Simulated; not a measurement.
# Be5Fe: magnetic states, part 2 of 2

This session on Be5Fe sets out to compute exchange couplings, then find which magnetic order is lowest.

DFT PBE, scalar-relativistic, plane waves, PAW for the base; runs at other levels say so in their headings and inputs. Earlier steps stand in the parts before. Steps at another level of theory say so in their titles or inputs.

### 5 Magnetic start with r2SCAN: ferromagnetic

input.yaml reads:

```yaml
crystal:
  lattice:
    - [0.0, 2.9193054303, 2.9193054303]
    - [2.9193054303, 0.0, 2.9193054303]
    - [2.9193054303, 2.9193054303, 0.0]
  atoms:
    - { symbol: Be, position: [0.8757557125, 0.8757557125, 0.8757557125] }
    - { symbol: Be, position: [0.8757557125, 0.8757557125, 0.3727328625] }
    - { symbol: Be, position: [0.8757557125, 0.3727328625, 0.8757557125] }
    - { symbol: Be, position: [0.3727328625, 0.8757557125, 0.8757557125] }
    - { symbol: Be, position: [0.5, 0.5, 0.5] }
    - { symbol: Fe, position: [0.25, 0.25, 0.25], spin: 4.0 }
basis:
  ecutwfc: 500
kpoints:
  mp_grid: { grid: [10, 10, 10] }
hamiltonian:
  xc: r2scan
scf:
  occupations: { method: gaussian, width: 0.1 }
  lower_state_search: "off"
output:
  forces: true
  stress: true
  eigenvalues: true
  populations: true
  write_density: true
  write_potential: true
  elf: true
  volumetric_format: npy
magnetization:
  spin_polarized: true
```

Launch:

```sh
dft run input.yaml --threads 1 --pin off --max-ram 2560MiB --backend cpu --events-out ev --progress --plain --runs-dir out
```

Output:

```text
Warning: RAYON_NUM_THREADS=1 ignored (pool sized by the plan → 1); use --threads N
Engine: dft, aarch64-unknown-linux-gnu
Pseudopotentials: kind: paw
Pseudopotential: Be, paw, valence charge 2, recommended cutoff 500 eV (meta_gga), Be.paw
Pseudopotential: Fe, paw, valence charge 16, recommended cutoff 500 eV (meta_gga), Fe.paw
Functional definition: r2SCAN
  parameter k0 = 0.174
  parameter k1 = 0.065
  parameter a1 = 4.9479
  exchange = r2scan_x(k0 = k0, k1 = k1, a1 = a1)
  correlation = r2scan_c
Crystal: 6 atoms, lattice volume = 49.759 Å³
Basis set: ecut = 500 eV, 1243 PW (Γ), exchange–correlation on 128×128×128 points (64 copies of the dense FFT grid, shifted against one another)
Bands: 21, of which v1, the nominal top of the filled ones, is band 13 counted from 1 (12 counted from 0)
Symmetry: 24 space group operations
Space group: F-43m (ITA 216), of the structure as read, at distance tolerance 3.7e-5 Å
Magnetic group: BNS 216.74 (UNI 1576), of the structure as read, at distance tolerance 3.7e-5 Å
k-points: 47 of 1000 (time reversal used)
Non-local potential: Be, projectors of the file, l = 0: 2, l = 1: 2, l = 2: 1
Non-local potential: Fe, projectors of the file, l = 0: 3, l = 1: 2, l = 2: 3, l = 3: 1
PAW form: soft (Blöchl's): semilocal exchange-correlation on the pseudo side does not see the compensation charge
PAW frozen core: Be, regenerated for the run's functional (the file was generated under x = pbe(κ = 0.804, μ = 0.2195149727645171), c = pbe(β = 0.06672455060314922))
PAW frozen core: Fe, regenerated for the run's functional (the file was generated under x = pbe(κ = 0.804, μ = 0.2195149727645171), c = pbe(β = 0.06672455060314922))
PAW one-centre angular grid: Be, 302 points (default); XC on 255 of its mesh's 2635 points in the sphere
PAW one-centre angular grid: Fe, 590 points (default); XC on 160 Gauss nodes
Initial density: superposition of atomic densities (chi_scale 0.1, normalization cell)
Starting moments: Σ|m| = 4 μB on 1 of 6 sites
Initial wavefunctions: pseudopotential atomic-orbital guess
Functional: x = r2scan, c = r2scan; τ floored in thin density (d = 2e-4 eV/Å³)
SCF iter   1: F=-4947.846185 eV  HF=-4952.826104 eV  |F-HF|=4.98e0  |Δ(HF+E_count)|=         —  Δρ=8.42e-2 (↑8.42e-2 ↓2.61e-2)  dr2=6.26e0  dr2_τ=7.22e-2  dr2_m=5.91e-1  M=2.861 μB ∫|m|=3.501 μB  β_m=0.30  ethr=3.10e-3  ⟨swp⟩=5.2  Hψ=9912  notcnv=0
preconditioner: auto → Kerker (q_TF=auto, 2.449 Å⁻¹)  [metal: Δε(μ)=0.013 eV  Ē_g=9.547 eV  σ=0.100 eV  W_gap=0.07  n_scr=14 (ndim 8)  ℏωp=22.3 eV  f_vac=0.000  D(μ)=2.97/eV (n_scr^D=26)]
spin=Collinear: Kerker preconditioning applied to the charge; magnetization (m = ρ↑ − ρ↓) channel mixes plain (no charge-response kernel on spin).
SCF iter   2: F=-4952.142485 eV  HF=-4952.393040 eV  |F-HF|=2.51e-1  |Δ(HF+E_count)|=   4.33e-1  Δρ=5.89e-2 (↑3.85e-2 ↓5.89e-2)  dr2=7.30e-1  dr2_τ=2.18e-2  dr2_m=9.89e-1  M=2.531 μB ∫|m|=3.211 μB  β_m=0.87  ethr=3.10e-3  ⟨swp⟩=2.8  Hψ=4984  notcnv=0  defer=186
Mixer restart at iter 2: flushing history
spin-set hold released at iteration 2 (the charge has settled, or the pull on large starting moments outlasts its swing): the magnetisation degrees of freedom join the quasi-Newton model from the next iteration; the mixer history was flushed
SCF iter   3: F=-4952.412691 eV  HF=-4952.396761 eV  |F-HF|=1.59e-2  |Δ(HF+E_count)|=   3.72e-3  Δρ=1.56e-2 (↑1.56e-2 ↓1.49e-2)  dr2=4.00e-1  dr2_τ=3.67e-3  dr2_m=6.21e-2  M=2.451 μB ∫|m|=3.154 μB  β_m=1.20  ethr=2.81e-3  ⟨swp⟩=2.4  Hψ=4600  notcnv=0  defer=183  κ⁻¹=1.0e0(r=1)
SCF iter   4: F=-4952.554048 eV  HF=-4952.447241 eV  |F-HF|=1.07e-1  |Δ(HF+E_count)|=   5.05e-2  Δρ=1.32e-2 (↑8.19e-3 ↓1.32e-2)  dr2=1.96e-1  dr2_τ=8.19e-4  dr2_m=2.78e-2  M=2.283 μB ∫|m|=3.005 μB  β_m=1.20  ethr=1.54e-3  ⟨swp⟩=2.0  Hψ=2751  notcnv=0  defer=183  κ⁻¹=1.3e-1(r=2)
SCF iter   5: F=-4952.672072 eV  HF=-4952.573128 eV  |F-HF|=9.89e-2  |Δ(HF+E_count)|=   1.26e-1  Δρ=6.33e-3 (↑6.33e-3 ↓5.78e-3)  dr2=4.57e-2  dr2_τ=1.22e-4  dr2_m=9.73e-3  M=2.139 μB ∫|m|=2.814 μB  β_m=1.20  ethr=7.56e-4  ⟨swp⟩=2.3  Hψ=3552  notcnv=0  defer=178  κ⁻¹=3.9e-2(r=3)
SCF iter   6: F=-4952.713189 eV  HF=-4952.672232 eV  |F-HF|=4.10e-2  |Δ(HF+E_count)|=   9.91e-2  Δρ=5.01e-3 (↑2.59e-3 ↓5.01e-3)  dr2=2.28e-2  dr2_τ=9.56e-5  dr2_m=3.57e-3  M=2.012 μB ∫|m|=2.600 μB  β_m=1.20  ethr=1.76e-4  ⟨swp⟩=2.0  Hψ=4549  notcnv=0  defer=179  κ⁻¹=2.0e-3(r=4)
SCF iter   7: F=-4952.726121 eV  HF=-4952.713824 eV  |F-HF|=1.23e-2  |Δ(HF+E_count)|=   4.16e-2  Δρ=4.93e-3 (↑2.09e-3 ↓4.93e-3)  dr2=1.46e-2  dr2_τ=1.25e-4  dr2_m=4.33e-3  M=1.960 μB ∫|m|=2.488 μB  β_m=1.20  ethr=8.79e-5  ⟨swp⟩=2.1  Hψ=3631  notcnv=0  defer=178  κ⁻¹=4.7e-4(r=5)
SCF iter   8: F=-4952.741701 eV  HF=-4952.737179 eV  |F-HF|=4.52e-3  |Δ(HF+E_count)|=   2.34e-2  Δρ=2.71e-3 (↑2.71e-3 ↓9.92e-4)  dr2=3.99e-3  dr2_τ=3.02e-5  dr2_m=4.85e-4  M=1.877 μB ∫|m|=2.385 μB  β_m=1.20  ethr=5.62e-5  ⟨swp⟩=2.3  Hψ=3745  notcnv=0  defer=178  κ⁻¹=3.1e-4(r=6)
SCF iter   9: F=-4952.744862 eV  HF=-4952.742976 eV  |F-HF|=1.89e-3  |Δ(HF+E_count)|=   5.80e-3  Δρ=1.66e-3 (↑1.66e-3 ↓6.35e-4)  dr2=1.94e-3  dr2_τ=1.30e-5  dr2_m=1.64e-4  M=1.834 μB ∫|m|=2.335 μB  β_m=1.20  ethr=1.54e-5  ⟨swp⟩=2.3  Hψ=3425  notcnv=0  defer=178  κ⁻¹=7.3e-5(r=7)
SCF iter  10: F=-4952.745979 eV  HF=-4952.745734 eV  |F-HF|=2.45e-4  |Δ(HF+E_count)|=   2.76e-3  Δρ=9.22e-4 (↑9.22e-4 ↓6.44e-4)  dr2=1.13e-3  dr2_τ=5.80e-6  dr2_m=1.04e-5  M=1.804 μB ∫|m|=2.297 μB  β_m=1.20  ethr=7.47e-6  ⟨swp⟩=2.1  Hψ=3005  notcnv=0  defer=178  κ⁻¹=8.7e-6(r=8)
SCF iter  11: F=-4952.746862 eV  HF=-4952.746624 eV  |F-HF|=2.38e-4  |Δ(HF+E_count)|=   8.90e-4  Δρ=4.30e-4 (↑1.17e-4 ↓4.30e-4)  dr2=7.41e-5  dr2_τ=4.65e-7  dr2_m=2.83e-5  M=1.787 μB ∫|m|=2.270 μB  β_m=1.20  ethr=4.35e-6  ⟨swp⟩=2.5  Hψ=2888  notcnv=0  defer=178  κ⁻¹=1.7e-5(r=8)
SCF iter  12: F=-4952.746920 eV  HF=-4952.746923 eV  |F-HF|=3.54e-6  |Δ(HF+E_count)|=   3.00e-4  Δρ=3.35e-4 (↑2.90e-4 ↓3.35e-4)  dr2=1.65e-4  dr2_τ=3.40e-7  dr2_m=6.08e-7  M=1.779 μB ∫|m|=2.255 μB  β_m=1.20  ethr=2.85e-7  ⟨swp⟩=2.0  Hψ=3046  notcnv=0  defer=178  κ⁻¹=3.2e-5(r=8)
SCF iter  13: F=-4952.746954 eV  HF=-4952.746964 eV  |F-HF|=1.03e-5  |Δ(HF+E_count)|=   4.08e-5  Δρ=3.45e-4 (↑5.61e-5 ↓3.45e-4)  dr2=6.72e-5  dr2_τ=3.37e-7  dr2_m=1.30e-5  M=1.781 μB ∫|m|=2.257 μB  β_m=1.20  ethr=2.85e-7  ⟨swp⟩=1.8  Hψ=2817  notcnv=0  defer=178  κ⁻¹=8.9e-6(r=8)
SCF iter  14: F=-4952.746989 eV  HF=-4952.746989 eV  |F-HF|=1.79e-7  |Δ(HF+E_count)|=   2.51e-5  Δρ=1.12e-4 (↑3.08e-5 ↓1.12e-4)  dr2=6.56e-6  dr2_τ=5.92e-8  dr2_m=1.87e-6  M=1.780 μB ∫|m|=2.254 μB  β_m=1.20  ethr=2.58e-7  ⟨swp⟩=1.8  Hψ=2134  notcnv=0  defer=178  κ⁻¹=5.7e-6(r=8)
SCF iter  15: F=-4952.746994 eV  HF=-4952.746992 eV  |F-HF|=1.48e-6  |Δ(HF+E_count)|=   2.82e-6  Δρ=5.77e-5 (↑4.42e-5 ↓5.77e-5)  dr2=3.36e-6  dr2_τ=1.96e-8  dr2_m=2.79e-8  M=1.779 μB ∫|m|=2.251 μB  β_m=1.20  ethr=2.52e-8  ⟨swp⟩=2.3  Hψ=2790  notcnv=0  defer=178  κ⁻¹=2.7e-6(r=8)
SCF iter  16: F=-4952.746995 eV  HF=-4952.746994 eV  |F-HF|=3.49e-7  |Δ(HF+E_count)|=   2.29e-6  Δρ=4.48e-5 (↑2.35e-5 ↓4.48e-5)  dr2=1.56e-6  dr2_τ=8.08e-9  dr2_m=6.90e-8  M=1.779 μB ∫|m|=2.251 μB  β_m=1.20  ethr=1.29e-8  ⟨swp⟩=2.0  Hψ=2899  notcnv=0  defer=178  κ⁻¹=1.0e-5(r=8)
SCF iter  17: F=-4952.746996 eV  HF=-4952.746996 eV  |F-HF|=8.32e-8  |Δ(HF+E_count)|=   1.09e-6  Δρ=8.35e-6 (↑7.15e-6 ↓8.35e-6)  dr2=5.87e-8  dr2_τ=6.29e-10  dr2_m=4.14e-10  M=1.779 μB ∫|m|=2.251 μB  ethr=3.85e-10  ⟨swp⟩=10.9  Hψ=12592  notcnv=0
SCF 1 converged in 17 iterations: F = -4952.746996 eV  dr2 = 5.87e-8
this state was not tested for a lower state beside it, because the mixer in use, unlike msr1, does not test its closes by its own steps (another_mixer; see scf.mixing.algorithm and scf.lower_state_search)
SCF converged after 17 iterations
Magnetization: 1.7785 μB (13.8893 up, 12.1107 down)
Absolute magnetization: 2.2523 μB (∫|ρ↑−ρ↓|, with the PAW one-centre terms)
Spin contamination: 0.1405 ħ² per cell (⟨S²⟩ above its minimum at these occupations)
Per-site moments (μB) at R_I (Å): [(-0.021319092117229543, 0.8463595657319062), (-0.021319092117229613, 0.8463595657319062), (-0.021319092117229717, 0.8463595657319062), (-0.0213190921172296, 0.8463595657319062), (-0.007607536116337134, 0.9990346758492124), (1.8567258305472265, 0.9979371325981257)]
Free energy (F): -4952.746996 eV
Harris-Foulkes:  -4952.746996 eV  (|F-HF|=8.32e-8)
Internal energy: -4952.733208 eV  (E = F + TS)
E sigma→0 (E₀):  -4952.740102 eV
Entropy (-TS):   -0.013788 eV (-2.298 meV/atom)
Fermi energy:    10.036667 eV
--- Per-component energies (eV) ---
  E_band       = -314.697860
  E_kinetic    = 457.557446
  E_local      = -3189.282767  (includes V_loc(G=0)·N_el)
  E_nonlocal   = 241.229396
  E_hartree    = 1383.037160
  E_xc         = -209.387223
  E_vxc        = -281.845548  (∫ρ·V_xc dr)
  E_paw        = -1681.657475  (= ΣΔE_a)
  E_vpaw       = -325.259118  (= ΣTr[D̂ρ^β])
  E_aug_tail   = 0.000283  (compensation charges beyond the density's cutoff)
  E_vtau       = 16.836346  (kinetic-family band-sum trace: ∫τ·v_τ [+ j·A + Jᵃ·Aᵃ] dr)
  E_ewald      = -1953.880417
  E_core_change = -0.349610  (= ΣΔE_core)
  E_smearing   = -0.013788  (= −TS)
  E_closure    = 0.000000  (closes the sum)
  Σ components = -4952.746996   (vs F -4952.746996, Δ=0.00e0)
--- Forces (eV/Å), atoms counted from 1 ---
  atom   1  Be     0.00635812     0.00635812     0.00635812
  atom   2  Be    -0.00635812    -0.00635812     0.00635812
  atom   3  Be    -0.00635812     0.00635812    -0.00635812
  atom   4  Be     0.00635812    -0.00635812    -0.00635812
  atom   5  Be    -0.00000000    -0.00000000    -0.00000000
  atom   6  Fe    -0.00000000     0.00000000     0.00000000
  max |Σ_I F_I| component: 6.04e-17 eV/Å
--- Stress (GPa, compression-positive) ---
        0.032629       0.000000      -0.000000
        0.000000       0.032629       0.000000
       -0.000000       0.000000       0.032629
  P = ⅓ Tr σ = 0.0326 GPa (0.326 kbar)
--- Band table (eV; the first three rows and the last of 94) ---
  k-point 0 ↑: bands = ["-81.3961", "-46.0956", "-46.0956", "-46.0956", "-0.9390", "6.0075", "6.0075", "6.0075", "6.5378", "7.1981", "7.1981", "10.1938", "10.1938", "10.1938", "13.3272", "13.3272", "13.3272", "14.1780", "15.0319", "15.0319", "17.3229"]
  k-point 1 ↑: bands = ["-81.3961", "-46.0957", "-46.0956", "-46.0956", "-0.8266", "5.7041", "6.0377", "6.0377", "6.6341", "7.1897", "7.1897", "9.5988", "10.1292", "10.1292", "13.1275", "13.1275", "13.6537", "14.6943", "15.0835", "15.0835", "17.4069"]
  k-point 2 ↑: bands = ["-81.3961", "-46.0959", "-46.0957", "-46.0957", "-0.4910", "4.9812", "6.1135", "6.1135", "6.7030", "7.1905", "7.1905", "8.7424", "9.9053", "9.9053", "12.7416", "12.7416", "13.8052", "15.4055", "15.4055", "15.9358", "17.9525"]
  k-point 46 ↓: bands = ["-78.6563", "-43.3871", "-43.3868", "-43.3866", "2.9405", "3.1249", "3.9049", "4.1813", "8.0671", "8.8091", "9.4032", "9.5619", "10.1287", "10.7165", "12.1057", "14.8596", "15.0403", "17.9108", "19.3121", "19.9425", "20.9251"]
--- Löwdin populations: 6 sites ---
  site symbol       q [e]    m [muB]
     0     Be      1.2321    -0.0013
     1     Be      1.2321    -0.0013
     2     Be      1.2321    -0.0013
     3     Be      1.2321    -0.0013
     4     Be      1.1006    -0.0217
     5     Fe     16.4423     1.8922
  spilling = 0.135721 (of n_electrons = 26.000000)
```

Wall time 46 s (1 thread of Arm Neoverse V2, shared host); peak memory 0.53 GiB.

Site by site:

| atom | moment in the atom's sphere (μB) | Löwdin electrons |
| --- | --- | --- |
| Be1 | -0.02 | 1.23 |
| Be2 | -0.02 | 1.23 |
| Be3 | -0.02 | 1.23 |
| Be4 | -0.02 | 1.23 |
| Be5 | -0.01 | 1.10 |
| Fe6 | 1.86 | 16.44 |

The Löwdin counts miss 3.53 of the 26 electrons, which the atomic orbitals do not span, so they are no charges.

The maps below are laid out on this run's own conventional cell (a, b, c = 5.839, 5.839, 5.839 Å).

Density in a lattice plane of the grid's cell (edges 5.84 and 5.84 Å, at 0.124 of the third edge), which holds Be.

Ten even steps from '0' (0.09 e/Å³) to '9' (1.85 e/Å³):
```
111111000000000000000001
111111110000000000000000
111112221000000001100000
111125652100000011110000
001137973110000011111000
000124652111100001111000
000012221111100000110000
000001111111100000000000
000000011111110000000000
000000011111111111000000
000000000001111111000000
000000000000111111110000
000001100000111112221000
000011110000111125652100
000011111000001137973110
100001111000000124652111
100000110000000012221111
100000000000000001111111
110000000000000000011111
111111000000000000011111
```
Columns run along the first of these edges and rows up along the second, over one cell in 24 and 20 even steps from the bottom left corner. Atoms in the plane (fractional): Be at (0.38, 0.38), Be at (0.88, 0.88), Be at (0.12, 0.12), Be at (0.62, 0.62).

ELF in the same plane.

Ten even steps from '0' (0.00) to '9' (0.67):
```
999987666666566787641125
799864334567777787510002
787532222357778888620002
775323332246777899862014
774224442247765579997556
764223332357741026899877
775322223578720002688887
776543346899720001578777
566666678999952114678766
456777777789998777777765
566787641125999987666666
777787510002799864334567
778888620002787532222357
777899862014775323332246
765579997556774224442247
741026899877764223332357
720002688887775322223578
720001578777776543346899
952114678766566666678999
998777777765456777777789
```
Columns run along the first of these edges and rows up along the second, over one cell in 24 and 20 even steps from the bottom left corner. Atoms in the plane (fractional): Be at (0.38, 0.38), Be at (0.88, 0.88), Be at (0.12, 0.12), Be at (0.62, 0.62).

Both are smooth fields of the valence electrons: close to the nuclei they are not physical.

Spin density (up less down) in a lattice plane of the grid's cell (edges 5.84 and 5.84 Å, at 0.124 of the third edge), which holds Be.

Ten even steps from '0' (-0.01 e/Å³) to '9' (0.15 e/Å³):
```
000000111110000000000000
000011233221000000000000
000134665421000000000000
001358997421000001111000
002479897420000001110000
012479985210000011110000
012456643100000000000000
012233211000000000000000
001111100000000000000000
000000000000000000000000
000000000000000000111110
000000000000000011233221
000000000000000134665421
000001111000001358997421
000001110000002479897420
000011110000012479985210
000000000000012456643100
000000000000012233211000
000000000000001111100000
000000000000000000000000
```
Columns run along the first of these edges and rows up along the second, over one cell in 24 and 20 even steps from the bottom left corner. Atoms in the plane (fractional): Be at (0.38, 0.38), Be at (0.88, 0.88), Be at (0.12, 0.12), Be at (0.62, 0.62).

Outside the cores ELF peaks at 0.84 between the atoms, 1.2 Å from Be.

Read-out: -825.4567 eV/atom at zero smearing, pressure 0.03 GPa, largest force 0.011 eV/Å and no gap on the mesh. Site moments in spheres: Fe +1.86 μB; cell moment 1.78 μB. The log warns that the state wasn't tested for a lower one.

### 6 Which state is lowest with r2SCAN

All runs keep the base geometry. Energies are extrapolated to zero smearing. The moments by site are integrated in spheres around the atoms, sized by the neighbour distance.

| start | ends | energy above the lowest (meV/atom) | site moments (μB) | gap on the mesh (eV) | pressure (GPa) | CPU time |
| --- | --- | --- | --- | --- | --- | --- |
| ferromagnetic | ferromagnetic | 0.00 | Fe +1.86 | metal | 0.0 | 47 s |
| no spin | non-magnetic (imposed) | 58.1 | none | metal | -4.1 | 12 s |

### 7 Summary of results

The summary covers parts 1 to 2.

```
                        quantity                                      value
              strongest coupling                          1.9 meV at 5.84 Å
ordering temperature, mean field                                      280 K
        lowest state with r2SCAN  ferromagnetic; moments Fe +1.86 μB; metal
```

The strongest coupling listed is 1.9 meV, between Fe and Fe at 5.84 Å, and favours parallel moments. For classical moments the ordering temperature is 280 K in mean field, and 250 K in the random-phase (Tyablikov) approximation. In a metal the couplings are rough on such a mesh. The lowest state with r2SCAN is ferromagnetic, with site moments Fe +1.86 μB; the best non-magnetic state lies 58.1 meV/atom higher. The states are those that the runs reached from these starts; a lower one can exist. The magnetic state reached may not be the lowest one. 
